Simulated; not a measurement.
**TaH (triplet): one geometry, many settings**

Aim: run TaH (triplet) at one geometry under a spread of methods and options, and see what each costs and gives.

Program: an electronic-structure code, Gaussian basis. Level of theory: the settings change from run to run. These are calculated values, not measurements.

17 further runs of the same task are left out: 5 for a known fault of the program, 5 that didn't finish, 7 set aside as unsound or not needed. Runs told in other sessions of the task aren't counted.

**1. The system**

The geometry is a PBE0/def2-TZVP stationary point (not a proven minimum) of the parent state, kept for this charge and spin. No spin-orbit coupling is included. Elements past krypton take def2 core potentials.

2 atoms, charge 0, spin multiplicity 3.

Atoms are counted from 1 here; the program's logs count them from 0.

Bond lengths: Ta1–H2 1.752 Å.

As a file:

| atom | x (Å) | y (Å) | z (Å) |
| --- | --- | --- | --- |
| Ta1 | 0.00000 | 0.00000 | 0.00000 |
| H2 | 0.00000 | 0.00000 | 1.75180 |

**2. HF (UHF)/def2-SVPD**

The input, in.yaml:

```yaml
crystal:
  periodic: [false, false, false]
  atoms:
    - {symbol: Ta, position_ang: [0.000000, 0.000000, 0.000000]}
    - {symbol: H, position_ang: [0.000000, 0.000000, 1.751800]}
basis:
  gaussian: {orbitals: def2-SVPD}
magnetization: {spin_polarized: true, initial_magnetization: 2}
hamiltonian: {xc: hf}
output: {forces: true, orbitals: {seedname: orbitals}}
```

The run is started by

```console
$ dft run in.yaml --threads 1 --pin off --events-out ev --progress --plain --max-ram 2393MiB
```

Standard output, cut to the lines that bear on the results:

```text
Functional definition: HF
  name "HF"
  cite "Fock, Z. Phys. 61, 126 (1930) doi:10.1007/BF01340294"
  parent pbe
[...]
403 factors; integrals over basis functions are off by at most 9.2e-4 eV
[...]
mean field -1546.60444768 eV, -56.8366651260 hartree, gradient 6.8e-6 eV, S^2 2.487293; 11 other end points of the search recorded, 0 dependent functions left out
[...]
reference -1546.60444768 eV, -56.8366651260 hartree; 8, 6 occupied and 35, 37 virtual orbitals, 403 factors
Total energy: -1546.60444768 eV, -56.8366651260 hartree
Atom 0 at     0.000000     0.000000     0.000000 Å, force    -0.000002    -0.000000    -0.823911 eV/Å
Atom 1 at     0.000000     0.000000     1.751800 Å, force     0.000002     0.000000     0.823911 eV/Å
Dipole moment:    -0.000001    -0.000000    -0.040001 e Å
```

It took 2 s on 1 thread of Arm Neoverse V1, shared host.

From the report: ⟨S²⟩ of the determinant 2.487 (pure triplet: 2.00).

**3. HF (ROHF)/def2-SVP**

The input, in.yaml:

```yaml
crystal:
  periodic: [false, false, false]
  atoms:
    - {symbol: Ta, position_ang: [0.000000, 0.000000, 0.000000]}
    - {symbol: H, position_ang: [0.000000, 0.000000, 1.751800]}
basis:
  gaussian: {orbitals: def2-SVP, fitting: {mean_field: def2-universal-jkfit}}
magnetization: {spin_polarized: false, initial_magnetization: 2}
hamiltonian: {xc: hf}
output: {orbitals: {seedname: orbitals}}
```

Same command.

Standard output, cut to the lines that bear on the results:

```text
Functional definition: HF
  name "HF"
  cite "Fock, Z. Phys. 61, 126 (1930) doi:10.1007/BF01340294"
  parent pbe
[...]
245 factors; integrals over basis functions are off by at most 2.8e-1 eV
[...]
mean field -1546.26755314 eV, -56.8242844800 hartree, gradient 1.0e-5 eV, S^2 2.000000; 6 other end points of the search recorded, 0 dependent functions left out
reference -1546.26755314 eV, -56.8242844800 hartree; 8, 6 occupied and 29, 31 virtual orbitals, 245 factors
Total energy: -1546.26755314 eV, -56.8242844800 hartree
```

It took 0.54 s on 1 thread of Arm Neoverse V1, shared host.

**4. MP2 on UHF/def2-mTZVP**

The input, in.yaml:

```yaml
crystal:
  periodic: [false, false, false]
  atoms:
    - {symbol: Ta, position_ang: [0.000000, 0.000000, 0.000000]}
    - {symbol: H, position_ang: [0.000000, 0.000000, 1.751800]}
basis:
  gaussian: {orbitals: def2-mTZVP}
magnetization: {spin_polarized: true, initial_magnetization: 2}
correlation: {method: mp2, electrons: all}
accuracy: high
output: {forces: true}
```

Same command.

Standard output, cut to the lines that bear on the results:

```text
Functional definition: HF
  name "HF"
  cite "Fock, Z. Phys. 61, 126 (1930) doi:10.1007/BF01340294"
  parent pbe
[...]
789 factors; integrals over basis functions are off by at most 1.0e-7 eV
[...]
mean field -1546.28665806 eV, -56.8249865730 hartree, gradient 6.3e-8 eV, S^2 2.503378; 31 other end points of the search recorded, 0 dependent functions left out
reference -1546.28665806 eV, -56.8249865730 hartree; 8, 6 occupied and 31, 33 virtual orbitals, 789 factors
second order -4.87113901 eV of doubles, -0.00000000 eV of singles
[...]
Total energy: -1551.15779707 eV, -57.0039976299 hartree
Atom 0 at     0.000000     0.000000     0.000000 Å, force    -0.000000     0.000000    -0.194312 eV/Å
Atom 1 at     0.000000     0.000000     1.751800 Å, force     0.000000     0.000000     0.194312 eV/Å
Dipole moment:    -0.000000     0.000000    -0.360494 e Å
```

Run time: 6.5 s. Hardware: 1 thread of Arm Neoverse V1, shared host.

From the report: ⟨S²⟩ of the determinant 2.503 (pure triplet: 2.00). The determinant of MP2 (⟨S²⟩ 2.50) is far from a pure spin state, so its energy mixes those of several spin states; that is harmless only where they are near-degenerate.

**5. The runs in one table**

| level | correlated | functions | energy (eV) | time |
| --- | --- | --- | --- | --- |
| HF (UHF)/def2-SVPD |  | 43 | -1546.6044 | 2 s |
| HF (ROHF)/def2-SVP |  | 37 | -1546.2676 | 0.54 s |
| MP2 on UHF/def2-mTZVP | all | 39 | -1551.1578 | 6.5 s |

**6. Results**

```
quantity                         value
    runs                             3
quickest    HF (ROHF)/def2-SVP, 0.54 s
 slowest  MP2 on UHF/def2-mTZVP, 6.5 s
```

What this shows: Total energies in different bases, with other cores or another treatment of relativity can't be set against each other. MP2 on UHF/def2-mTZVP took 12 times as long as HF (ROHF)/def2-SVP; the jobs differ in more than the method.
